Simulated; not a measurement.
# CsDyPt: from a guess to a relaxed structure, part 2 of 3

Where does this trial cell of CsDyPt go when cell and atoms are let free?

DFT PBE, scalar-relativistic, plane waves, PAW; 4f electrons in the core of a trivalent norm-conserving potential. The steps go on from the part before.

## 3. Full relaxation

File input.yaml:

```yaml
crystal:
  lattice:
    - [4.89373387, 0.0, 0.0]
    - [-2.44686694, 4.23809785, 0.0]
    - [0.0, 0.0, 4.90595084]
  atoms:
    - { symbol: Cs, position: [0.33333333, 0.66666667, 0.5] }
    - { symbol: Dy, position: [0.66666667, 0.33333333, 0.0] }
    - { symbol: Pt, position: [0.0, 0.0, 0.5] }
basis:
  ecutwfc: 630
kpoints:
  mp_grid: { grid: [12, 12, 10] }
hamiltonian:
  xc: pbe
  pseudopotentials:
    kind: paw
    paw: { Dy: "pseudopotentials/pbe/nc/lanthanide_3plus/Dy.nc.paw" }
scf:
  occupations: { method: gaussian, width: 0.1 }
output:
  forces: true
  stress: true
  eigenvalues: true
  write_density: true
  write_potential: true
  elf: true
  volumetric_format: npy
relax:
  adjacent_minimum: "off"
  f_tol: 0.01
  max_steps: 80
  cell: { stress_tol: 0.05 }
```

Started as:

```console
$ dft run input.yaml --threads 1 --pin off --max-ram 2560MiB --backend cpu --events-out ev --progress --plain --runs-dir out
```

What it wrote:

```text
Warning: RAYON_NUM_THREADS=1 ignored (pool sized by the plan → 1); use --threads N
Dy: read from a norm-conserving record beside PAW files; such a site has no one-centre terms, and under a hybrid no exact exchange with its core (scaled_semilocal), whatever hamiltonian.pseudopotentials.frozen_core_exchange says
Engine: dft, x86_64-unknown-linux-gnu
Pseudopotentials: kind: paw
Pseudopotential: Cs, paw, valence charge 9, recommended cutoff 420 eV (normal), Cs.paw
Pseudopotential: Dy, nc, valence charge 11, recommended cutoff 625.861884 eV (normal), <dir>
Pseudopotential: Pt, paw, valence charge 18, recommended cutoff 420 eV (normal), Pt.paw
Functional definition: PBE
  parameter kappa = 0.804
  parameter beta = 0.06672455060314922
  exchange = pbe_x(kappa = kappa, mu = beta*pi^2/3)
  correlation = pbe_c(beta = beta)
Crystal: 3 atoms, lattice volume = 101.750 Å³
Basis set: ecut = 630 eV, 3603 PW (Γ), exchange–correlation on 90×90×90 points (8 copies of the dense FFT grid, shifted against one another)
Bands: 23, of which v1, the nominal top of the filled ones, is band 19 counted from 1 (18 counted from 0)
Symmetry: 12 space group operations
Space group: P-6m2 (ITA 187), of the structure as read, at distance tolerance 4.7e-5 Å
k-points: 114 of 1440 (time reversal used)
Non-local potential: Cs, projectors of the file, l = 0: 3, l = 1: 2, l = 2: 2, l = 3: 2
Non-local potential: Dy, projectors of the file, l = 0: 2, l = 1: 2, l = 2: 2, l = 3: 1
Non-local potential: Pt, projectors of the file, l = 0: 3, l = 1: 2, l = 2: 2, l = 3: 1
PAW form: soft (Blöchl's): semilocal exchange-correlation on the pseudo side does not see the compensation charge
PAW one-centre angular grid: Cs, 194 points (default); XC on 64 Gauss nodes
PAW one-centre angular grid: Pt, 590 points (default); XC on 64 Gauss nodes
Initial density: superposition of atomic densities (chi_scale 0.1, normalization cell, long waves kept (reshape's long-wave potential 0.00 eV rms))
Initial wavefunctions: pseudopotential atomic-orbital guess
Functional: x = pbe(κ = 0.804, μ = 0.2195149727645171), c = pbe(β = 0.06672455060314922)
SCF iter   1: F=—  HF=-19379.079518 eV  |F-HF|=—  |Δ(HF+E_count)|=         —  Δρ=1.96e-1  dr2=9.17e1  ethr=3.10e-3  ⟨swp⟩=7.1  Hψ=13850  notcnv=0
preconditioner: auto → Kerker (q_TF=auto, 2.315 Å⁻¹)  [metal: Δε(μ)=0.011 eV  Ē_g=4.950 eV  σ=0.100 eV  W_gap=0.06  n_scr=20 (ndim 8)  ℏωp=16.5 eV  f_vac=0.000  D(μ)=5.73/eV (n_scr^D=58)]
SCF iter   2: F=—  HF=-19373.838620 eV  |F-HF|=—  |Δ(HF+E_count)|=    5.24e0  Δρ=7.42e-2  dr2=1.09e1  ethr=3.10e-3  ⟨swp⟩=4.0  Hψ=7323  notcnv=0  defer=1
SCF iter   3: F=—  HF=-19372.632251 eV  |F-HF|=—  |Δ(HF+E_count)|=    1.21e0  Δρ=2.62e-2  dr2=1.58e0  ethr=3.10e-3  ⟨swp⟩=3.6  Hψ=5515  notcnv=0  defer=1
SCF iter   4: F=—  HF=-19372.391577 eV  |F-HF|=—  |Δ(HF+E_count)|=   2.41e-1  Δρ=6.01e-3  dr2=1.01e-1  ethr=3.10e-3  ⟨swp⟩=3.4  Hψ=4848  notcnv=0
SCF iter   5: F=—  HF=-19372.368207 eV  |F-HF|=—  |Δ(HF+E_count)|=   2.34e-2  Δρ=1.63e-3  dr2=5.86e-3  ethr=2.66e-4  ⟨swp⟩=3.4  Hψ=5300  notcnv=0
SCF iter   6: F=—  HF=-19372.368046 eV  |F-HF|=—  |Δ(HF+E_count)|=   1.61e-4  Δρ=4.04e-4  dr2=5.57e-4  ethr=1.54e-5  ⟨swp⟩=2.5  Hψ=4111  notcnv=0
SCF iter   7: F=—  HF=-19372.367987 eV  |F-HF|=—  |Δ(HF+E_count)|=   5.91e-5  Δρ=1.93e-4  dr2=1.13e-4  ethr=1.47e-6  ⟨swp⟩=2.5  Hψ=4039  notcnv=0
SCF iter   8: F=—  HF=-19372.367971 eV  |F-HF|=—  |Δ(HF+E_count)|=   1.63e-5  Δρ=7.96e-5  dr2=1.47e-5  ethr=2.97e-7  ⟨swp⟩=2.4  Hψ=3893  notcnv=0
SCF iter   9: F=—  HF=-19372.368008 eV  |F-HF|=—  |Δ(HF+E_count)|=   3.65e-5  Δρ=2.08e-5  dr2=1.27e-6  ethr=3.87e-8  ⟨swp⟩=2.2  Hψ=3977  notcnv=0
SCF iter  10: F=-19372.368008 eV  HF=-19372.368008 eV  |F-HF|=6.80e-9  |Δ(HF+E_count)|=   1.05e-7  Δρ=4.04e-6  dr2=2.14e-8  ethr=2.63e-10  ⟨swp⟩=14.2  Hψ=26116  notcnv=0
SCF 1 converged in 10 iterations: F = -19372.368008 eV  dr2 = 2.14e-8
relax step   1: F+E_penalty+E_count = -19372.36800751 eV  Δ(F+E_penalty+E_count) = +0.000e0 eV  max|allowed force component| = 2.128e-16 eV/Å  Δτ_max = 0.0000 Å  P = -1.219 GPa  Ω = 101.750 Å³  (10 SCF iters, dr2 threshold 1.00e-7 eV, accepted)
Crystal: 3 atoms, lattice volume = 98.784 Å³
Basis set: ecut = 630 eV, 3529 PW (Γ), exchange–correlation on 90×90×90 points (8 copies of the dense FFT grid, shifted against one another)
Initial density: handed on by an earlier stage of this run
Initial wavefunctions: those handed on with the density
iter 1 solved again at ethr=4.01e-4 eV; its pass at ethr=3.10e-3 eV (dr2=1.52e-1 eV) is discarded
SCF iter   1: F=—  HF=-19372.546063 eV  |F-HF|=—  |Δ(HF+E_count)|=         —  Δρ=7.69e-3  dr2=1.54e-1  ethr=4.01e-4  ⟨swp⟩=1.8  Hψ=17696  notcnv=0
preconditioner: auto → Kerker (q_TF=auto, 2.327 Å⁻¹)  [metal: Δε(μ)=0.004 eV  Ē_g=5.298 eV  σ=0.100 eV  W_gap=0.02  n_scr=20 (ndim 8)  ℏωp=16.7 eV  f_vac=0.000  D(μ)=2.91/eV (n_scr^D=20)]
SCF iter   2: F=—  HF=-19372.527532 eV  |F-HF|=—  |Δ(HF+E_count)|=   1.85e-2  Δρ=3.52e-3  dr2=1.41e-2  ethr=4.01e-4  ⟨swp⟩=2.6  Hψ=3893  notcnv=0
SCF iter   3: F=—  HF=-19372.525564 eV  |F-HF|=—  |Δ(HF+E_count)|=   1.97e-3  Δρ=1.44e-3  dr2=3.50e-3  ethr=3.72e-5  ⟨swp⟩=2.5  Hψ=4374  notcnv=0
SCF iter   4: F=—  HF=-19372.524888 eV  |F-HF|=—  |Δ(HF+E_count)|=   6.77e-4  Δρ=3.43e-4  dr2=1.95e-4  ethr=9.21e-6  ⟨swp⟩=2.4  Hψ=4674  notcnv=0
SCF iter   5: F=—  HF=-19372.524902 eV  |F-HF|=—  |Δ(HF+E_count)|=   1.41e-5  Δρ=3.23e-4  dr2=1.27e-4  ethr=5.13e-7  ⟨swp⟩=3.0  Hψ=5447  notcnv=0
SCF iter   6: F=—  HF=-19372.524877 eV  |F-HF|=—  |Δ(HF+E_count)|=   2.45e-5  Δρ=8.87e-5  dr2=9.79e-6  ethr=3.34e-7  ⟨swp⟩=2.2  Hψ=3608  notcnv=0
SCF iter   7: F=-19372.524875 eV  HF=-19372.524875 eV  |F-HF|=2.07e-7  |Δ(HF+E_count)|=   2.36e-6  Δρ=1.43e-5  dr2=2.94e-7  ethr=7.89e-10  ⟨swp⟩=13.9  Hψ=26807  notcnv=0
SCF 2 converged in 7 iterations: F = -19372.524875 eV  dr2 = 2.94e-7
relax step   2: F+E_penalty+E_count = -19372.52487454 eV  Δ(F+E_penalty+E_count) = -1.569e-1 eV  max|allowed force component| = 3.015e-16 eV/Å  Δτ_max = 0.0000 Å  P = -1.113 GPa  Ω = 98.784 Å³  energy of the carried Pulay correction = +5.410e-4 eV  (7 SCF iters, dr2 threshold 3.00e-7 eV, accepted)
Crystal: 3 atoms, lattice volume = 95.176 Å³
Basis set: ecut = 630 eV, 3421 PW (Γ), exchange–correlation on 90×90×90 points (8 copies of the dense FFT grid, shifted against one another)
iter 1 solved again at ethr=5.78e-4 eV; its pass at ethr=3.10e-3 eV (dr2=2.20e-1 eV) is discarded
SCF iter   1: F=—  HF=-19372.726524 eV  |F-HF|=—  |Δ(HF+E_count)|=         —  Δρ=9.37e-3  dr2=2.21e-1  ethr=5.78e-4  ⟨swp⟩=1.6  Hψ=17469  notcnv=0
preconditioner: auto → Kerker (q_TF=auto, 2.341 Å⁻¹)  [metal: Δε(μ)=0.010 eV  Ē_g=5.355 eV  σ=0.100 eV  W_gap=0.06  n_scr=20 (ndim 8)  ℏωp=17.0 eV  f_vac=0.000  D(μ)=3.96/eV (n_scr^D=26)]
SCF iter   2: F=—  HF=-19372.699451 eV  |F-HF|=—  |Δ(HF+E_count)|=   2.71e-2  Δρ=4.12e-3  dr2=4.66e-2  ethr=5.78e-4  ⟨swp⟩=1.8  Hψ=3067  notcnv=0
SCF iter   3: F=—  HF=-19372.693624 eV  |F-HF|=—  |Δ(HF+E_count)|=   5.83e-3  Δρ=1.16e-3  dr2=1.87e-3  ethr=1.23e-4  ⟨swp⟩=2.8  Hψ=4192  notcnv=0
SCF iter   4: F=—  HF=-19372.693452 eV  |F-HF|=—  |Δ(HF+E_count)|=   1.72e-4  Δρ=7.72e-4  dr2=1.13e-3  ethr=4.91e-6  ⟨swp⟩=2.9  Hψ=5276  notcnv=0
SCF iter   5: F=—  HF=-19372.693301 eV  |F-HF|=—  |Δ(HF+E_count)|=   1.51e-4  Δρ=1.23e-4  dr2=2.30e-5  ethr=2.97e-6  ⟨swp⟩=2.4  Hψ=3691  notcnv=0
SCF iter   6: F=—  HF=-19372.693335 eV  |F-HF|=—  |Δ(HF+E_count)|=   3.39e-5  Δρ=3.16e-5  dr2=1.87e-6  ethr=6.04e-8  ⟨swp⟩=3.0  Hψ=4977  notcnv=0
SCF iter   7: F=-19372.693335 eV  HF=-19372.693335 eV  |F-HF|=1.77e-7  |Δ(HF+E_count)|=   2.71e-8  Δρ=1.01e-5  dr2=2.25e-7  ethr=7.89e-10  ⟨swp⟩=16.6  Hψ=25148  notcnv=0
SCF 3 converged in 7 iterations: F = -19372.693335 eV  dr2 = 2.25e-7
relax step   3: F+E_penalty+E_count = -19372.69333478 eV  Δ(F+E_penalty+E_count) = -1.685e-1 eV  max|allowed force component| = 1.419e-16 eV/Å  Δτ_max = 0.0000 Å  P = -0.821 GPa  Ω = 95.176 Å³  energy of the carried Pulay correction = +1.228e-3 eV  (7 SCF iters, dr2 threshold 3.00e-7 eV, accepted)
[... from here on, the SCF cycles and remarks between the steps are left out ...]
relax step   4: F+E_penalty+E_count = -19372.88625305 eV  Δ(F+E_penalty+E_count) = -1.929e-1 eV  max|allowed force component| = 1.677e-16 eV/Å  Δτ_max = 0.0000 Å  P = -0.600 GPa  Ω = 92.027 Å³  energy of the carried Pulay correction = +1.846e-3 eV  (7 SCF iters, dr2 threshold 3.00e-7 eV, accepted)
relax step   5: F+E_penalty+E_count = -19373.08860067 eV  Δ(F+E_penalty+E_count) = -2.023e-1 eV  max|allowed force component| = 7.710e-17 eV/Å  Δτ_max = 0.0000 Å  P = -0.418 GPa  Ω = 88.961 Å³  energy of the carried Pulay correction = +2.468e-3 eV  (7 SCF iters, dr2 threshold 3.00e-7 eV, accepted)
relax step   6: F+E_penalty+E_count = -19373.28203748 eV  Δ(F+E_penalty+E_count) = -1.934e-1 eV  max|allowed force component| = 9.117e-17 eV/Å  Δτ_max = 0.0000 Å  P = -0.815 GPa  Ω = 87.102 Å³  energy of the carried Pulay correction = +2.845e-3 eV  (7 SCF iters, dr2 threshold 3.00e-7 eV, accepted)
relax step   7: F+E_penalty+E_count = -19373.37862663 eV  Δ(F+E_penalty+E_count) = -9.659e-2 eV  max|allowed force component| = 3.202e-17 eV/Å  Δτ_max = 0.0000 Å  P = +0.387 GPa  Ω = 82.565 Å³  energy of the carried Pulay correction = +3.836e-3 eV  (8 SCF iters, dr2 threshold 3.00e-7 eV, accepted)
relax step   8: F+E_penalty+E_count = -19373.39177254 eV  Δ(F+E_penalty+E_count) = -1.315e-2 eV  max|allowed force component| = 1.176e-17 eV/Å  Δτ_max = 0.0000 Å  P = +0.068 GPa  Ω = 82.630 Å³  energy of the carried Pulay correction = +3.813e-3 eV  (7 SCF iters, dr2 threshold 3.00e-7 eV, accepted)
relax step   9: F+E_penalty+E_count = -19373.39182515 eV  Δ(F+E_penalty+E_count) = -5.261e-5 eV  max|allowed force component| = 8.577e-18 eV/Å  Δτ_max = 0.0000 Å  P = -0.002 GPa  Ω = 82.743 Å³  energy of the carried Pulay correction = +3.787e-3 eV  (6 SCF iters, dr2 threshold 3.13e-8 eV, accepted)
relax step  10: F+E_penalty+E_count = -19373.39782489 eV  Δ(F+E_penalty+E_count) = -6.000e-3 eV  max|allowed force component| = 2.467e-17 eV/Å  Δτ_max = 0.0000 Å  P = +0.104 GPa  Ω = 82.743 Å³  stress off target by 1.72e-1 GPa  SCF on the basis re-selected at this cell (its energy is not comparable with the rows above)  (7 SCF iters)
relax step  11: F+E_penalty+E_count = -19373.39797936 eV  Δ(F+E_penalty+E_count) = -1.545e-4 eV  max|allowed force component| = 5.320e-17 eV/Å  Δτ_max = 0.0000 Å  P = +0.008 GPa  Ω = 82.908 Å³  energy of the carried Pulay correction = -3.559e-5 eV  (6 SCF iters, dr2 threshold 7.37e-8 eV, accepted)
iter 1 solved again at ethr=1.94e-7 eV; its pass at ethr=3.10e-3 eV (dr2=7.39e-5 eV) is discarded
SCF iter   1: F=—  HF=-19373.398008 eV  |F-HF|=—  |Δ(HF+E_count)|=         —  Δρ=2.27e-5  dr2=2.93e-8  ethr=1.94e-7  ⟨swp⟩=5.7  Hψ=23051  notcnv=0
eigensolver tolerance schedule: the retry pair's looser diagonalisation over-reported the residual by 2521.53 of it (diagonalisation noise at 0.19 of the residual, at the tolerance the schedule requests for it); recorded, not acted on — ethr = c·dr2/N_el stays at c = 1.0e-1
preconditioner: auto → Kerker (q_TF=auto, 2.396 Å⁻¹)  [metal: Δε(μ)=0.005 eV  Ē_g=5.866 eV  σ=0.100 eV  W_gap=0.03  n_scr=26 (ndim 8)  ℏωp=18.2 eV  f_vac=0.000  D(μ)=3.21/eV (n_scr^D=26)]
SCF iter   2: F=—  HF=-19373.398012 eV  |F-HF|=—  |Δ(HF+E_count)|=   3.63e-6  Δρ=1.15e-5  dr2=8.13e-9  ethr=7.71e-11  ⟨swp⟩=4.2  Hψ=7723  notcnv=0
SCF iter   3: F=—  HF=-19373.398013 eV  |F-HF|=—  |Δ(HF+E_count)|=   8.38e-7  Δρ=4.77e-6  dr2=2.58e-9  ethr=2.14e-11  ⟨swp⟩=2.6  Hψ=4036  notcnv=0
SCF iter   4: F=—  HF=-19373.398013 eV  |F-HF|=—  |Δ(HF+E_count)|=   1.68e-7  Δρ=5.03e-7  dr2=2.53e-10  ethr=6.78e-12  ⟨swp⟩=3.0  Hψ=4818  notcnv=0
SCF iter   5: F=—  HF=-19373.398013 eV  |F-HF|=—  |Δ(HF+E_count)|=  5.28e-10  Δρ=1.77e-7  dr2=5.05e-11  ethr=1.00e-12  ⟨swp⟩=2.0  Hψ=3300  notcnv=0
SCF iter   6: F=-19373.398013 eV  HF=-19373.398013 eV  |F-HF|=3.64e-12  |Δ(HF+E_count)|=  3.64e-11  Δρ=4.89e-8  dr2=2.91e-12  ethr=1.00e-12  ⟨swp⟩=10.1  Hψ=16154  notcnv=0
SCF 12 converged in 6 iterations: F = -19373.398013 eV  dr2 = 2.91e-12
relax step  12: F+E_penalty+E_count = -19373.39801305 eV  Δ(F+E_penalty+E_count) = -3.369e-5 eV  max|allowed force component| = 3.893e-17 eV/Å  Δτ_max = 0.0000 Å  P = +0.009 GPa  Ω = 82.908 Å³  stress off target by 1.21e-2 GPa  SCF on the basis re-selected at this cell (its energy is not comparable with the rows above)  (6 SCF iters)
basis re-selected at this cell: Δ(F+E_penalty+E_count) = -3.369e-5 eV, ΔP = +0.001 GPa vs the last step (what re-selecting the basis moved, of the pressure what is left beyond the Pulay correction that the steps carried, after the strain that the cell walked since its last selection, with what the two solves' SCF thresholds leave and, on support functions, any second-order correction that the steps lacked; it is no measure of the basis error at this ecutwfc). This SCF's stress stands 1.21e-2 GPa from its target on what of the cell is left free (relax.cell.stress_tol is 5.00e-2 GPa) and its largest allowed force component is 3.89e-17 eV/Å (relax.f_tol is 1.00e-2 eV/Å): within both
SCF converged after 6 iterations
Free energy (F): -19373.398013 eV
Harris-Foulkes:  -19373.398013 eV  (|F-HF|=3.64e-12)
Internal energy: -19373.381986 eV  (E = F + TS)
E sigma→0 (E₀):  -19373.390000 eV
Entropy (-TS):   -0.016027 eV (-5.342 meV/atom)
Fermi energy:    12.725137 eV
--- Per-component energies (eV) ---
  E_band       = -409.213109
  E_kinetic    = 1070.325910
  E_local      = -3194.806547  (includes V_loc(G=0)·N_el)
  E_nonlocal   = 255.631754
  E_hartree    = 1200.746467
  E_xc         = -734.190449
  E_vxc        = -630.788376  (∫ρ·V_xc dr)
  E_paw        = -14521.727065  (= ΣΔE_a)
  E_vpaw       = -311.068890  (= ΣTr[D̂ρ^β])
  E_aug_tail   = 0.000076  (compensation charges beyond the density's cutoff)
  E_ewald      = -3449.362133
  E_smearing   = -0.016027  (= −TS)
  E_closure    = 0.000000  (closes the sum)
  Σ components = -19373.398013   (vs F -19373.398013, Δ=0.00e0)
--- Forces (eV/Å), atoms counted from 1 ---
  atom   1  Cs     0.00000000    -0.00000000     0.00000000
  atom   2  Dy     0.00000000    -0.00000000     0.00000000
  atom   3  Pt    -0.00000000     0.00000000    -0.00000000
  max |Σ_I F_I| component: 1.65e-17 eV/Å
--- Stress (GPa, compression-positive) ---
        0.012055      -0.000000      -0.000000
       -0.000000       0.012055      -0.000000
       -0.000000      -0.000000       0.002672
  P = ⅓ Tr σ = 0.0089 GPa (0.089 kbar)
--- Band table (eV; the first three rows and the last of 114) ---
  k-point 0: bands = ["-85.1086", "-39.3757", "-39.3757", "-39.2484", "-35.9875", "-11.8230", "-11.8230", "-11.3134", "-10.4754", "2.3534", "2.3534", "4.2926", "7.5385", "9.4557", "10.3856", "10.3856", "10.7519", "10.7519", "12.0743", "12.7844", "12.7844", "14.3060", "15.1044"]
  k-point 1: bands = ["-85.1085", "-39.3755", "-39.3755", "-39.2506", "-35.9843", "-11.8168", "-11.8168", "-11.3748", "-10.4228", "2.3994", "2.3994", "3.8641", "7.7508", "9.6031", "10.3432", "10.3432", "10.6309", "10.6309", "12.3501", "12.7996", "12.7996", "14.8091", "14.8948"]
  k-point 2: bands = ["-85.1084", "-39.3751", "-39.3751", "-39.2564", "-35.9760", "-11.8004", "-11.8004", "-11.5270", "-10.2869", "2.5239", "2.5239", "2.9207", "8.3012", "9.9730", "10.1188", "10.1188", "10.4787", "10.4787", "12.7296", "12.7296", "13.1220", "14.4465", "14.4465"]
  k-point 113: bands = ["-85.1081", "-39.3740", "-39.3739", "-39.2714", "-35.9540", "-11.8631", "-11.7641", "-11.7603", "-9.9437", "1.1054", "2.6544", "2.9657", "9.1422", "9.8659", "9.9001", "10.0988", "10.6970", "11.9377", "12.0224", "12.7309", "13.3531", "13.8078", "14.3353"]
--- Relaxed structure (10 steps of the walk, 10 accepted, 2 SCFs on fresh bases) ---
  F+E_penalty+E_count = -19373.39801305 eV   max|allowed force component| = 3.893e-17 eV/Å   (the final SCF, on the basis selected at the relaxed cell)
  cell:  # Å, volume = 82.9078 Å³
    - [5.329620720080462, 3.1438753954865625e-9, -2.0278421483930977e-17]
    - [-2.664810362762907, 4.615586934553656, 1.0139210752324864e-17]
    - [-2.032904558459857e-17, -5.772284328931345e-33, 3.370329233545914]
  atoms:
    - { symbol: Cs, position: [0.33333333333333337, 0.6666666666666665, 0.5000000000000001] }
    - { symbol: Dy, position: [0.6666666666666667, 0.33333333333333326, -7.703719777548943e-34] }
    - { symbol: Pt, position: [-1.5407439555097887e-33, -2.5574458458795293e-33, 0.5000000000000001] }
```

Run time: 24 min. Hardware: 1 thread of AMD EPYC (Zen 3), shared host; peak memory 0.71 GiB.

Step by step:

```
step  E - E(step 1) (eV/cell)  largest force component (eV/Å)  pressure (GPa)  volume (Å³)
   1                   0.0000                          0.0000           -1.22       101.75
   2                  -0.1569                          0.0000           -1.11        98.78
   3                  -0.3253                          0.0000           -0.82        95.18
   4                  -0.5182                          0.0000           -0.60        92.03
   5                  -0.7206                          0.0000           -0.42        88.96
   6                  -0.9140                          0.0000           -0.81        87.10
   7                  -1.0106                          0.0000            0.39        82.57
   8                  -1.0238                          0.0000            0.07        82.63
   9                  -1.0238                          0.0000            0.00        82.74
  10                  -1.0298                          0.0000            0.10        82.74
  11                  -1.0300                          0.0000            0.01        82.91
  12                  -1.0300                          0.0000            0.01        82.91
```

Step 1 is the start. Steps 10, 12 each repeat the geometry before them on a plane-wave basis chosen anew, so the energy can jump there without any move.

|  | before | after | change |
| --- | --- | --- | --- |
| a (Å) | 4.894 | 5.330 | +8.9 % |
| b (Å) | 4.894 | 5.330 | +8.9 % |
| c (Å) | 4.906 | 3.370 | -31.3 % |
| volume (Å³/atom) | 33.92 | 27.64 | -18.5 % |
| shortest distance (Å) | 2.825 | 3.077 | +8.9 % |
| space group (0.01 Å) | P-6m2 | P-6m2 | same |

Forces and stress were held to the start's 12 operations: a distortion of lower symmetry was not tested.

Density in a lattice plane of the grid's cell (edges 5.33 and 5.33 Å, at 0.500 of the third edge), which holds Cs and Pt.

Values in e/Å³, 12 rows by 12 columns:
```
 7.72  2.71  0.46  0.20  0.27  0.44  0.43  0.26  0.19  0.44  2.58  7.55
 1.56  0.46  0.24  0.45  0.90  1.07  0.90  0.43  0.22  0.43  1.41  2.58
 0.27  0.20  0.45  1.02  0.76  0.80  1.03  0.43  0.19  0.26  0.43  0.44
 0.13  0.27  0.90  0.76  0.00  0.76  0.90  0.27  0.13  0.15  0.17  0.15
 0.13  0.44  1.07  0.80  0.76  1.06  0.46  0.14  0.10  0.12  0.12  0.10
 0.15  0.43  0.90  1.03  0.90  0.46  0.16  0.10  0.11  0.12  0.11  0.10
 0.13  0.26  0.43  0.43  0.27  0.14  0.10  0.11  0.14  0.14  0.11  0.10
 0.13  0.19  0.22  0.19  0.13  0.10  0.11  0.14  0.16  0.14  0.11  0.10
 0.27  0.44  0.43  0.26  0.15  0.12  0.12  0.14  0.14  0.12  0.12  0.16
 1.56  2.58  1.41  0.43  0.17  0.12  0.11  0.11  0.11  0.12  0.18  0.46
 7.72  7.55  2.58  0.44  0.15  0.10  0.10  0.10  0.10  0.16  0.46  2.70
11.84  7.72  1.56  0.27  0.13  0.13  0.15  0.13  0.13  0.27  1.56  7.72
```
Columns run along the first of these edges and rows up along the second, over one cell in 12 and 12 even steps from the bottom left corner. Atoms in the plane (fractional): Cs at (0.33, 0.67), Pt at (1.00, 1.00).

ELF in the same plane.

Ten even steps from '0' (0.00) to '9' (0.87):
```
776533222356653212345777
765322236899875212345677
543222489999986312345666
432235898889996312334444
322368973247996212333433
213699610027985212344433
125898300159974223344432
147997312599852123444332
258998668998632234444321
258999999985322334443321
246888887642223344443321
223455543222233444433321
112222221223334434443322
222222222334444434444332
333333333444444444444433
444443344444443344444433
566654444444333334444444
777654444332222233344456
777654333222111223334567
777653322122222122335677
```
Columns run along the first of these edges and rows up along the second, over one cell in 24 and 20 even steps from the bottom left corner. Atoms in the plane (fractional): Cs at (0.33, 0.67), Pt at (1.00, 1.00).

Both are smooth fields of the valence electrons: close to the nuclei they are not physical.

(Part 2 of 3 ends here.)
